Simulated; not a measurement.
# ScAl4: a trial structure relaxed

Aim: relax a trial structure of ScAl4 and see where it ends.

Program: an electronic-structure code. Level of theory: DFT PBE, scalar-relativistic, plane waves, PAW. These are calculated values, not measurements.

## (1) The structure to begin with

The structure is monoclinic, space group C2/m (No. 12). The conventional cell has a = 8.964 Å, b = 4.020 Å, c = 6.336 Å, α = 90.00°, β = 134.86°, γ = 90.00°. Sc (site symmetry 2/m) has 12 Al at 2.84 Å as nearest neighbours. Al (site symmetry m) is surrounded by 9 Al at 2.84 Å and 3 Sc at 2.84 Å. Al (site symmetry m) has 3 Sc at 2.84 Å and 9 Al at 2.84 Å as nearest neighbours.

Cell or atoms stand a little off a more symmetric structure (I4/m at a tolerance of 0.3 Å), so results at this geometry aren't those of that ideal crystal.

As a file:

```
Sc Al
1.0
     4.48211   -2.01013    0.00000
     4.48211    2.01013    0.00000
    -4.46941    0.00000    4.49161
Sc Al
1 4
Cartesian
  -2.2347 0.0000 2.2458
  3.1489 0.0000 4.0424
  0.4571 0.0000 3.1441
  4.0377 0.0000 1.3475
  1.3459 0.0000 0.4492
```


## (2) A first look at the guess

Contents of input.yaml:

```yaml
crystal:
  lattice:
    - [4.48210906, -2.01013165, 0.0]
    - [4.48210906, 2.01013165, 0.0]
    - [-4.46940916, 0.0, 4.49160593]
  atoms:
    - { symbol: Sc, position: [0.0, 0.0, 0.5] }
    - { symbol: Al, position: [0.8, 0.8, 0.9] }
    - { symbol: Al, position: [0.4, 0.4, 0.7] }
    - { symbol: Al, position: [0.6, 0.6, 0.3] }
    - { symbol: Al, position: [0.2, 0.2, 0.1] }
basis:
  ecutwfc: 420
kpoints:
  mp_grid: { grid: [6, 6, 4] }
hamiltonian:
  xc: pbe
scf:
  occupations: { method: gaussian, width: 0.1 }
  lower_state_search: "off"
output:
  forces: true
  stress: true
  eigenvalues: true
```

Command:

```
> dft run input.yaml --threads 1 --pin off --max-ram 2560MiB --backend cpu --events-out ev --progress --plain --runs-dir out
```

Standard output, shortened:

```text
Warning: RAYON_NUM_THREADS=1 ignored (pool sized by the plan → 1); use --threads N
[...]
Pseudopotentials: kind: paw
Pseudopotential: Sc, paw, valence charge 11, recommended cutoff 420 eV (normal), Sc.paw
Pseudopotential: Al, paw, valence charge 3, recommended cutoff 420 eV (normal), Al.paw
Functional definition: PBE
[...]
Crystal: 5 atoms, lattice volume = 80.935 Å³
Basis set: ecut = 420 eV, 1599 PW (Γ), exchange–correlation on 72×72×90 points (8 copies of the dense FFT grid, shifted against one another)
Bands: 17, of which v1, the nominal top of the filled ones, is band 12 counted from 1 (11 counted from 0)
Symmetry: 4 space group operations
Space group: C2/m (ITA 12), of the structure as read, at distance tolerance 4.3e-5 Å
k-points: 47 of 144
[...]
SCF iter   1: F=—  HF=-4286.658628 eV  |F-HF|=—  |Δ(HF+E_count)|=         —  Δρ=2.77e-3  dr2=4.12e-3  ethr=1.77e-3  ⟨swp⟩=5.7  Hψ=4635  notcnv=0
[...]
SCF iter   6: F=-4286.658507 eV  HF=-4286.658507 eV  |F-HF|=2.40e-8  |Δ(HF+E_count)|=   5.73e-8  Δρ=4.83e-6  dr2=3.24e-8  ethr=4.35e-10  ⟨swp⟩=5.7  Hψ=3110  notcnv=0
[...]
SCF converged after 6 iterations
Free energy (F): -4286.658507 eV
[...]
E sigma→0 (E₀):  -4286.652618 eV
Entropy (-TS):   -0.011778 eV (-2.356 meV/atom)
Fermi energy:    9.497239 eV
[...]
--- Forces (eV/Å), atoms counted from 1 ---
  atom   1  Sc     0.00000000     0.00000000     0.00000000
  atom   2  Al     0.21313875     0.00000000    -0.10599476
  atom   3  Al     0.10095177     0.00000000     0.17113880
  atom   4  Al    -0.10095177    -0.00000000    -0.17113880
  atom   5  Al    -0.21313875    -0.00000000     0.10599476
[...]
--- Stress (GPa, compression-positive) ---
       10.138178       0.000000      -0.130815
        0.000000       5.458394       0.000000
       -0.130814       0.000000      10.330060
  P = ⅓ Tr σ = 8.6422 GPa (86.422 kbar)
--- Band table (eV; the first three rows and the last of 47) ---
  k-point 0: bands = ["-39.2922", "-18.0422", "-18.0382", "-17.9957", "-1.0269", "4.9550", "6.2572", "6.3708", "6.4013", "8.6235", "8.6317", "9.6064", "9.8487", "9.9110", "11.7350", "11.7711", "11.8204"]
[...]
```

Wall time 3.4 s (1 thread of Arm Neoverse V2, shared host); peak memory 0.36 GiB.

Read-out: pressure 8.6 GPa, largest force 0.24 eV/Å, gap on this mesh none (metal). A guess like this is first relaxed loosely on the coarse mesh.

## (3) Rough relaxation on the coarse mesh

Changes to input.yaml since step 2:

```diff
@@ -24 +24,6 @@
   eigenvalues: true
+relax:
+  adjacent_minimum: "off"
+  f_tol: 0.04
+  max_steps: 70
+  cell: { stress_tol: 0.4 }
```

Command:

```
> dft run input.yaml --threads 1 --pin off --max-ram 2560MiB --backend cpu --events-out ev --progress --plain --runs-dir out
```

Standard output:

```text
Warning: RAYON_NUM_THREADS=1 ignored (pool sized by the plan → 1); use --threads N
Engine: dft, aarch64-unknown-linux-gnu
Pseudopotentials: kind: paw
Pseudopotential: Sc, paw, valence charge 11, recommended cutoff 420 eV (normal), Sc.paw
Pseudopotential: Al, paw, valence charge 3, recommended cutoff 420 eV (normal), Al.paw
Functional definition: PBE
  parameter kappa = 0.804
  parameter beta = 0.06672455060314922
  exchange = pbe_x(kappa = kappa, mu = beta*pi^2/3)
  correlation = pbe_c(beta = beta)
Crystal: 5 atoms, lattice volume = 80.935 Å³
Basis set: ecut = 420 eV, 1599 PW (Γ), exchange–correlation on 72×72×90 points (8 copies of the dense FFT grid, shifted against one another)
Bands: 17, of which v1, the nominal top of the filled ones, is band 12 counted from 1 (11 counted from 0)
Symmetry: 4 space group operations
Space group: C2/m (ITA 12), of the structure as read, at distance tolerance 4.3e-5 Å
k-points: 47 of 144
Non-local potential: Sc, projectors of the file, l = 0: 3, l = 1: 2, l = 2: 3, l = 3: 1
Non-local potential: Al, projectors of the file, l = 0: 2, l = 1: 2, l = 2: 1
PAW form: soft (Blöchl's): semilocal exchange-correlation on the pseudo side does not see the compensation charge
PAW one-centre angular grid: Sc, 590 points (default); XC on 64 Gauss nodes
PAW one-centre angular grid: Al, 110 points (default); XC on 64 Gauss nodes
Initial density: superposition of atomic densities (neutral atoms: chi_scale 0, normalization atom), corrected by the library's trained network
Initial wavefunctions: pseudopotential atomic-orbital guess
Functional: x = pbe(κ = 0.804, μ = 0.2195149727645171), c = pbe(β = 0.06672455060314922)
SCF iter   1: F=—  HF=-4286.658628 eV  |F-HF|=—  |Δ(HF+E_count)|=         —  Δρ=2.77e-3  dr2=4.12e-3  ethr=1.77e-3  ⟨swp⟩=5.7  Hψ=4635  notcnv=0
preconditioner: auto → Kerker (q_TF=auto, 2.212 Å⁻¹)  [metal: Δε(μ)=0.050 eV  Ē_g=5.899 eV  σ=0.100 eV  W_gap=0.27  n_scr=16 (ndim 8)  ℏωp=16.0 eV  f_vac=0.000  D(μ)=2.35/eV (n_scr^D=16)]
SCF iter   2: F=—  HF=-4286.658450 eV  |F-HF|=—  |Δ(HF+E_count)|=   1.78e-4  Δρ=1.64e-3  dr2=1.47e-3  ethr=1.79e-5  ⟨swp⟩=1.0  Hψ=1175  notcnv=0
SCF iter   3: F=—  HF=-4286.658507 eV  |F-HF|=—  |Δ(HF+E_count)|=   5.65e-5  Δρ=1.70e-4  dr2=2.23e-5  ethr=6.39e-6  ⟨swp⟩=2.6  Hψ=1058  notcnv=0
SCF iter   4: F=—  HF=-4286.658507 eV  |F-HF|=—  |Δ(HF+E_count)|=   5.95e-7  Δρ=5.56e-5  dr2=3.28e-6  ethr=9.68e-8  ⟨swp⟩=2.0  Hψ=1246  notcnv=0
SCF iter   5: F=—  HF=-4286.658507 eV  |F-HF|=—  |Δ(HF+E_count)|=   1.07e-7  Δρ=1.64e-5  dr2=3.84e-7  ethr=1.43e-8  ⟨swp⟩=2.4  Hψ=1117  notcnv=0
SCF iter   6: F=-4286.658507 eV  HF=-4286.658507 eV  |F-HF|=2.40e-8  |Δ(HF+E_count)|=   5.73e-8  Δρ=4.82e-6  dr2=3.23e-8  ethr=4.35e-10  ⟨swp⟩=5.7  Hψ=3112  notcnv=0
SCF 1 converged in 6 iterations: F = -4286.658507 eV  dr2 = 3.23e-8
relax step   1: F+E_penalty+E_count = -4286.65850723 eV  Δ(F+E_penalty+E_count) = +0.000e0 eV  max|allowed force component| = 2.131e-1 eV/Å  Δτ_max = 0.0000 Å  P = +8.642 GPa  Ω = 80.935 Å³  (6 SCF iters, dr2 threshold 1.00e-7 eV, accepted)
Crystal: 5 atoms, lattice volume = 89.934 Å³
Basis set: ecut = 420 eV, 1759 PW (Γ), exchange–correlation on 72×72×90 points (8 copies of the dense FFT grid, shifted against one another)
Initial density: handed on by an earlier stage of this run
Initial wavefunctions: those handed on with the density
iter 1 solved again at ethr=6.78e-4 eV; its pass at ethr=3.10e-3 eV (dr2=1.56e-1 eV) is discarded
SCF iter   1: F=—  HF=-4286.920356 eV  |F-HF|=—  |Δ(HF+E_count)|=         —  Δρ=7.35e-3  dr2=1.56e-1  ethr=6.78e-4  ⟨swp⟩=1.0  Hψ=5130  notcnv=0
preconditioner: auto → Kerker (q_TF=auto, 2.174 Å⁻¹)  [metal: Δε(μ)=0.039 eV  Ē_g=5.596 eV  σ=0.100 eV  W_gap=0.21  n_scr=16 (ndim 8)  ℏωp=15.2 eV  f_vac=0.000  D(μ)=1.69/eV (n_scr^D=12)]
SCF iter   2: F=—  HF=-4286.892544 eV  |F-HF|=—  |Δ(HF+E_count)|=   2.78e-2  Δρ=2.82e-3  dr2=1.61e-2  ethr=6.78e-4  ⟨swp⟩=2.1  Hψ=1154  notcnv=0
preconditioner: auto → none  [insulator: Δε(μ)=0.128 eV  Ē_g=5.537 eV  σ=0.100 eV  W_gap=0.56  n_scr=16 (ndim 8)  ℏωp=15.2 eV  f_vac=0.000  D(μ)=1.87/eV (n_scr^D=16)  ε∞_Penn≈8.5]
SCF iter   3: F=—  HF=-4286.887049 eV  |F-HF|=—  |Δ(HF+E_count)|=   5.50e-3  Δρ=1.05e-3  dr2=2.14e-3  ethr=7.01e-5  ⟨swp⟩=2.0  Hψ=1111  notcnv=0
SCF iter   4: F=—  HF=-4286.886500 eV  |F-HF|=—  |Δ(HF+E_count)|=   5.49e-4  Δρ=3.41e-4  dr2=1.40e-4  ethr=9.32e-6  ⟨swp⟩=2.1  Hψ=1039  notcnv=0
SCF iter   5: F=—  HF=-4286.886468 eV  |F-HF|=—  |Δ(HF+E_count)|=   3.24e-5  Δρ=1.04e-4  dr2=1.10e-5  ethr=6.09e-7  ⟨swp⟩=2.5  Hψ=1117  notcnv=0
SCF iter   6: F=-4286.886463 eV  HF=-4286.886463 eV  |F-HF|=1.21e-7  |Δ(HF+E_count)|=   5.13e-6  Δρ=1.70e-5  dr2=2.91e-7  ethr=2.17e-9  ⟨swp⟩=3.7  Hψ=3353  notcnv=0
SCF 2 converged in 6 iterations: F = -4286.886463 eV  dr2 = 2.91e-7
relax step   2: F+E_penalty+E_count = -4286.88646253 eV  Δ(F+E_penalty+E_count) = -2.280e-1 eV  max|allowed force component| = 1.040e-1 eV/Å  Δτ_max = 0.0359 Å  P = -1.172 GPa  Ω = 89.934 Å³  energy of the carried Pulay correction = -3.608e-3 eV  (6 SCF iters, dr2 threshold 5.00e-7 eV, accepted)
Crystal: 5 atoms, lattice volume = 88.868 Å³
Basis set: ecut = 420 eV, 1731 PW (Γ), exchange–correlation on 72×72×90 points (8 copies of the dense FFT grid, shifted against one another)
iter 1 solved again at ethr=2.56e-6 eV; its pass at ethr=3.10e-3 eV (dr2=5.88e-4 eV) is discarded
SCF iter   1: F=—  HF=-4286.898685 eV  |F-HF|=—  |Δ(HF+E_count)|=         —  Δρ=6.42e-4  dr2=6.42e-4  ethr=2.56e-6  ⟨swp⟩=2.1  Hψ=4771  notcnv=0
preconditioner: auto → none  [insulator: Δε(μ)=0.167 eV  Ē_g=5.578 eV  σ=0.100 eV  W_gap=0.62  n_scr=16 (ndim 8)  ℏωp=15.3 eV  f_vac=0.000  D(μ)=1.69/eV (n_scr^D=12)  ε∞_Penn≈8.5]
SCF iter   2: F=—  HF=-4286.898529 eV  |F-HF|=—  |Δ(HF+E_count)|=   1.56e-4  Δρ=2.33e-4  dr2=4.95e-5  ethr=2.56e-6  ⟨swp⟩=2.2  Hψ=1002  notcnv=0
SCF iter   3: F=—  HF=-4286.898530 eV  |F-HF|=—  |Δ(HF+E_count)|=   1.44e-6  Δρ=7.64e-5  dr2=1.04e-5  ethr=2.15e-7  ⟨swp⟩=2.1  Hψ=1063  notcnv=0
SCF iter   4: F=—  HF=-4286.898528 eV  |F-HF|=—  |Δ(HF+E_count)|=   2.60e-6  Δρ=2.62e-5  dr2=9.56e-7  ethr=4.50e-8  ⟨swp⟩=2.0  Hψ=1111  notcnv=0
iter 5 did not close the SCF: its close was put off for the readings that it lacked (scf_convergence_deferred on its scf_iter line)
SCF iter   5: F=-4286.898528 eV  HF=-4286.898528 eV  |F-HF|=3.48e-9  |Δ(HF+E_count)|=   2.12e-7  Δρ=4.38e-6  dr2=1.57e-8  ethr=4.15e-9  ⟨swp⟩=2.3  Hψ=1067  notcnv=0
SCF iter   6: F=-4286.898528 eV  HF=-4286.898528 eV  |F-HF|=4.31e-10  |Δ(HF+E_count)|=   2.23e-9  Δρ=8.59e-7  dr2=9.41e-10  ethr=6.83e-11  ⟨swp⟩=1.7  Hψ=2188  notcnv=0
SCF 3 converged in 6 iterations: F = -4286.898528 eV  dr2 = 9.41e-10
relax step   3: F+E_penalty+E_count = -4286.89852766 eV  Δ(F+E_penalty+E_count) = -1.207e-2 eV  max|allowed force component| = 7.131e-2 eV/Å  Δτ_max = 0.0112 Å  P = -0.250 GPa  Ω = 88.868 Å³  energy of the carried Pulay correction = -3.201e-3 eV  (6 SCF iters, dr2 threshold 5.00e-7 eV, accepted)
Crystal: 5 atoms, lattice volume = 88.795 Å³
Basis set: ecut = 420 eV, 1735 PW (Γ), exchange–correlation on 72×72×90 points (8 copies of the dense FFT grid, shifted against one another)
iter 1 solved again at ethr=1.54e-5 eV; its pass at ethr=3.10e-3 eV (dr2=3.55e-3 eV) is discarded
SCF iter   1: F=—  HF=-4286.901411 eV  |F-HF|=—  |Δ(HF+E_count)|=         —  Δρ=1.08e-3  dr2=3.63e-3  ethr=1.54e-5  ⟨swp⟩=1.7  Hψ=4528  notcnv=0
preconditioner: auto → Kerker (q_TF=auto, 2.178 Å⁻¹)  [metal: Δε(μ)=0.129 eV  Ē_g=5.594 eV  σ=0.100 eV  W_gap=0.47  n_scr=16 (ndim 8)  ℏωp=15.3 eV  f_vac=0.000  D(μ)=1.48/eV (n_scr^D=4)]
SCF iter   2: F=—  HF=-4286.900838 eV  |F-HF|=—  |Δ(HF+E_count)|=   5.73e-4  Δρ=6.08e-4  dr2=9.68e-4  ethr=1.54e-5  ⟨swp⟩=1.2  Hψ=818  notcnv=0
SCF iter   3: F=—  HF=-4286.900614 eV  |F-HF|=—  |Δ(HF+E_count)|=   2.23e-4  Δρ=2.53e-4  dr2=1.32e-4  ethr=4.21e-6  ⟨swp⟩=2.6  Hψ=1131  notcnv=0
SCF iter   4: F=—  HF=-4286.900588 eV  |F-HF|=—  |Δ(HF+E_count)|=   2.63e-5  Δρ=4.38e-5  dr2=2.01e-6  ethr=5.72e-7  ⟨swp⟩=2.4  Hψ=1129  notcnv=0
SCF iter   5: F=-4286.900588 eV  HF=-4286.900588 eV  |F-HF|=3.87e-8  |Δ(HF+E_count)|=   3.04e-7  Δρ=9.14e-6  dr2=8.76e-8  ethr=2.17e-9  ⟨swp⟩=5.7  Hψ=3572  notcnv=0
SCF 4 converged in 5 iterations: F = -4286.900588 eV  dr2 = 8.76e-8
relax step   4: F+E_penalty+E_count = -4286.90058773 eV  Δ(F+E_penalty+E_count) = -2.060e-3 eV  max|allowed force component| = 2.859e-2 eV/Å  Δτ_max = 0.0182 Å  P = -0.147 GPa  Ω = 88.795 Å³  energy of the carried Pulay correction = -3.172e-3 eV  (5 SCF iters, dr2 threshold 5.00e-7 eV, accepted)
Initial wavefunctions: pseudopotential atomic-orbital guess (no wavefunctions were taken with the density)
iter 1 solved again at ethr=8.64e-8 eV; its pass at ethr=3.10e-3 eV (dr2=1.99e-5 eV) is discarded
SCF iter   1: F=—  HF=-4286.905929 eV  |F-HF|=—  |Δ(HF+E_count)|=         —  Δρ=1.26e-4  dr2=2.02e-6  ethr=8.64e-8  ⟨swp⟩=2.6  Hψ=6496  notcnv=0
preconditioner: auto → Kerker (q_TF=auto, 2.178 Å⁻¹)  [metal: Δε(μ)=0.122 eV  Ē_g=5.589 eV  σ=0.100 eV  W_gap=0.46  n_scr=16 (ndim 8)  ℏωp=15.3 eV  f_vac=0.000  D(μ)=1.50/eV (n_scr^D=4)]
SCF iter   2: F=—  HF=-4286.905938 eV  |F-HF|=—  |Δ(HF+E_count)|=   8.92e-6  Δρ=6.63e-5  dr2=6.13e-7  ethr=8.80e-9  ⟨swp⟩=2.0  Hψ=1283  notcnv=0
SCF iter   3: F=—  HF=-4286.905941 eV  |F-HF|=—  |Δ(HF+E_count)|=   2.99e-6  Δρ=2.37e-5  dr2=6.67e-8  ethr=2.67e-9  ⟨swp⟩=2.8  Hψ=1158  notcnv=0
SCF iter   4: F=-4286.905941 eV  HF=-4286.905941 eV  |F-HF|=2.66e-10  |Δ(HF+E_count)|=   4.31e-7  Δρ=1.37e-6  dr2=1.64e-9  ethr=1.39e-11  ⟨swp⟩=3.4  Hψ=3437  notcnv=0
SCF 5 converged in 4 iterations: F = -4286.905941 eV  dr2 = 1.64e-9
relax step   5: F+E_penalty+E_count = -4286.90594140 eV  Δ(F+E_penalty+E_count) = -5.354e-3 eV  max|allowed force component| = 2.931e-2 eV/Å  Δτ_max = 0.0000 Å  P = -0.078 GPa  Ω = 88.795 Å³  stress off target by 2.76e-1 GPa  SCF on the basis re-selected at this cell (its energy is not comparable with the rows above)  (4 SCF iters)
basis re-selected at this cell: Δ(F+E_penalty+E_count) = -5.354e-3 eV, ΔP = +0.068 GPa vs the last step (what re-selecting the basis moved, of the pressure what is left beyond the Pulay correction that the steps carried, after the strain that the cell walked since its last selection, with what the two solves' SCF thresholds leave and, on support functions, any second-order correction that the steps lacked; it is no measure of the basis error at this ecutwfc). This SCF's stress stands 2.76e-1 GPa from its target on what of the cell is left free (relax.cell.stress_tol is 4.00e-1 GPa) and its largest allowed force component is 2.93e-2 eV/Å (relax.f_tol is 4.00e-2 eV/Å): within both
SCF converged after 4 iterations
Free energy (F): -4286.905941 eV
Harris-Foulkes:  -4286.905941 eV  (|F-HF|=2.66e-10)
Internal energy: -4286.898431 eV  (E = F + TS)
E sigma→0 (E₀):  -4286.902186 eV
Entropy (-TS):   -0.007510 eV (-1.502 meV/atom)
Fermi energy:    8.488218 eV
--- Per-component energies (eV) ---
  E_band       = -127.146272
  E_kinetic    = 352.496011
  E_local      = -1052.998639  (includes V_loc(G=0)·N_el)
  E_nonlocal   = 125.059094
  E_hartree    = 412.462792
  E_xc         = -263.405681
  E_vxc        = -245.204477  (∫ρ·V_xc dr)
  E_paw        = -2825.326617  (= ΣΔE_a)
  E_vpaw       = -131.424995  (= ΣTr[D̂ρ^β])
  E_aug_tail   = 0.000001  (compensation charges beyond the density's cutoff)
  E_ewald      = -1035.185391
  E_smearing   = -0.007510  (= −TS)
  E_closure    = -0.000000  (closes the sum)
  Σ components = -4286.905941   (vs F -4286.905941, Δ=0.00e0)
--- Forces (eV/Å), atoms counted from 1 ---
  atom   1  Sc     0.00000000     0.00000000    -0.00000000
  atom   2  Al    -0.00828609     0.00000000    -0.01971878
  atom   3  Al     0.00296001     0.00000000    -0.02931473
  atom   4  Al    -0.00296001     0.00000000     0.02931473
  atom   5  Al     0.00828609     0.00000000     0.01971878
  max |Σ_I F_I| component: 6.94e-18 eV/Å
--- Stress (GPa, compression-positive) ---
        0.137987       0.000000       0.129237
        0.000000      -0.136208      -0.000000
        0.129237      -0.000000      -0.236134
  P = ⅓ Tr σ = -0.0781 GPa (-0.781 kbar)
--- Band table (eV; the first three rows and the last of 47) ---
  k-point 0: bands = ["-40.6671", "-19.3681", "-19.3613", "-19.3286", "-1.5516", "4.1053", "5.0996", "5.2515", "5.3068", "8.0218", "8.0970", "8.5131", "8.7823", "9.0172", "10.6809", "10.7347", "10.8106"]
  k-point 1: bands = ["-40.6670", "-19.3687", "-19.3627", "-19.3288", "-1.1481", "2.2378", "5.0912", "5.4251", "7.4242", "7.5374", "7.8830", "8.1218", "8.3671", "9.6775", "10.2203", "10.9264", "11.1177"]
  k-point 2: bands = ["-40.6670", "-19.3696", "-19.3636", "-19.3290", "-0.3187", "0.6874", "5.6696", "5.9561", "6.5076", "7.0939", "7.3427", "8.7561", "9.1081", "9.5635", "9.6684", "11.3174", "11.6495"]
  k-point 46: bands = ["-40.6670", "-19.3720", "-19.3616", "-19.3290", "-0.2413", "0.6415", "5.6047", "5.9798", "6.5074", "7.0296", "7.1048", "8.8086", "9.1770", "9.5046", "9.7163", "11.3351", "11.7317"]
--- Relaxed structure (4 steps of the walk, 4 accepted, 1 SCFs on fresh bases) ---
  F+E_penalty+E_count = -4286.90594140 eV   max|allowed force component| = 2.931e-2 eV/Å   (the final SCF, on the basis selected at the relaxed cell)
  cell:  # Å, volume = 88.7947 Å³
    - [4.686735439333513, -2.001277974959703, -0.02599892407242511]
    - [4.686735439333513, 2.001277974959703, -0.025998924072425118]
    - [-4.699509749232017, -6.578338447338295e-18, 4.759534019487194]
  atoms:
    - { symbol: Sc, position: [0.0, 0.0, 0.5] }
    - { symbol: Al, position: [0.8036282020148937, 0.8036282020148937, 0.901862982401586] }
    - { symbol: Al, position: [0.40453942232232426, 0.40453942232232426, 0.7088521458401913] }
    - { symbol: Al, position: [0.5954605776776758, 0.5954605776776758, 0.2911478541598088] }
    - { symbol: Al, position: [0.19637179798510646, 0.19637179798510646, 0.09813701759841433] }
```

Wall time 20 s (1 thread of Arm Neoverse V2, shared host); peak memory 0.36 GiB.

Relaxation path:

| step | energy from step 1 (eV/cell) | largest force component (eV/Å) | pressure (GPa) | volume (Å³) |
| --- | --- | --- | --- | --- |
| 1 | 0.0000 | 0.2131 | 8.64 | 80.94 |
| 2 | -0.2280 | 0.1040 | -1.17 | 89.93 |
| 3 | -0.2400 | 0.0713 | -0.25 | 88.87 |
| 4 | -0.2421 | 0.0286 | -0.15 | 88.79 |
| 5 | -0.2474 | 0.0293 | -0.08 | 88.79 |

Step 1 is the start. Step 5 repeats the geometry before it on a plane-wave basis chosen anew for that cell, so its energy need not be comparable with the rows above.

Lengths and angles in the start's conventional setting:

|  | before | after | change |
| --- | --- | --- | --- |
| a (Å) | 8.964 | 9.374 | +4.6 % |
| b (Å) | 4.020 | 4.003 | -0.4 % |
| c (Å) | 6.336 | 6.689 | +5.6 % |
| β (°) | 134.86 | 134.95 | +0.1 % |
| volume (Å³/atom) | 16.19 | 17.76 | +9.7 % |
| shortest distance (Å) | 2.838 | 2.864 | +0.9 % |
| space group (0.01 Å) | C2/m | C2/m | same |

The run keeps the 4 symmetry operations of the start, so it could not have lowered the symmetry.

## (4) Spin check on a coarse mesh

Contents of input.yaml:

```yaml
crystal:
  lattice:
    - [4.6868075512, -2.001277975, 0.0]
    - [4.6868075512, 2.001277975, 0.0]
    - [-4.6477753041, 0.0, 4.7333914022]
  atoms:
    - { symbol: Sc, position: [0.5, 0.5, 0.5], spin: 1.0 }
    - { symbol: Al, position: [0.9017652196, 0.9017652196, 0.0981370176] }
    - { symbol: Al, position: [0.6956872765, 0.6956872765, 0.2911478542] }
    - { symbol: Al, position: [0.3043127235, 0.3043127235, 0.7088521458] }
    - { symbol: Al, position: [0.0982347804, 0.0982347804, 0.9018629824] }
basis:
  ecutwfc: 420
kpoints:
  mp_grid: { grid: [6, 6, 4] }
hamiltonian:
  xc: pbe
scf:
  occupations: { method: gaussian, width: 0.1 }
  lower_state_search: "off"
output:
  forces: true
  stress: true
  eigenvalues: true
  populations: true
magnetization:
  spin_polarized: true
```

Command:

```
> dft run input.yaml --threads 1 --pin off --max-ram 2560MiB --backend cpu --events-out ev --progress --plain --runs-dir out
```

Standard output, shortened:

```text
[...]
SCF converged after 14 iterations
Magnetization: 0.0000 μB (11.5000 up, 11.5000 down)
Absolute magnetization: 0.0000 μB (∫|ρ↑−ρ↓|, with the PAW one-centre terms)
Spin contamination: 0.0000 ħ² per cell (⟨S²⟩ above its minimum at these occupations)
Per-site moments (μB) at R_I (Å): [(-2.076904039251601e-6, 1.2040552085288523), (1.13345209414376e-6, 1.1814314037863392), (-1.0833148781436719e-7, 1.1814314037863392), (-1.083314877990829e-7, 1.1814314037863392), (1.1334520941856464e-6, 1.1814314037863392)]
Free energy (F): -4286.913148 eV
[...]
E sigma→0 (E₀):  -4286.908801 eV
Entropy (-TS):   -0.008693 eV (-1.739 meV/atom)
Fermi energy:    8.485381 eV
[...]
--- Forces (eV/Å), atoms counted from 1 ---
  atom   1  Sc     0.00000000     0.00000000     0.00000000
  atom   2  Al     0.00969212     0.00000000     0.01380761
  atom   3  Al    -0.01390786     0.00000000     0.02233010
  atom   4  Al     0.01390786     0.00000000    -0.02233010
  atom   5  Al    -0.00969212     0.00000000    -0.01380761
[...]
--- Stress (GPa, compression-positive) ---
       -0.008437       0.000000      -0.740237
        0.000000      -0.150557      -0.000000
       -0.740237      -0.000000      -0.248183
  P = ⅓ Tr σ = -0.1357 GPa (-1.357 kbar)
--- Band table (eV; the first three rows and the last of 94) ---
  k-point 0 ↑: bands = ["-40.6760", "-19.3744", "-19.3726", "-19.3364", "-1.5504", "4.1049", "5.1017", "5.2502", "5.3067", "8.0208", "8.0931", "8.5104", "8.7798", "9.0207", "10.6822", "10.7375", "10.8089"]
[...]
--- Löwdin populations: 5 sites ---
  site symbol       q [e]    m [muB]
     0     Sc     10.5001    -0.0000
     1     Al      3.0798     0.0000
     2     Al      3.0791    -0.0000
     3     Al      3.0791    -0.0000
     4     Al      3.0798     0.0000
  spilling = 0.007918 (of n_electrons = 23.000000)
```

It took 14 s on 1 thread of Arm Neoverse V2, shared host; peak memory 0.39 GiB.

By site:

```tsv
atom	Löwdin electrons
Sc1	10.50
Al2	3.08
Al3	3.08
Al4	3.08
Al5	3.08
```

The Löwdin counts miss 0.18 of the 23 electrons, which the atomic orbitals do not span, so they are no charges.

The same cell is solved with trial moments on Sc. The largest site moment that stays is 0.00 μB and the cell's total 0.00 μB. The workflow keeps spin only above 0.25 μB on a site, so the next run goes without spin.

[end of part 1 of 2]
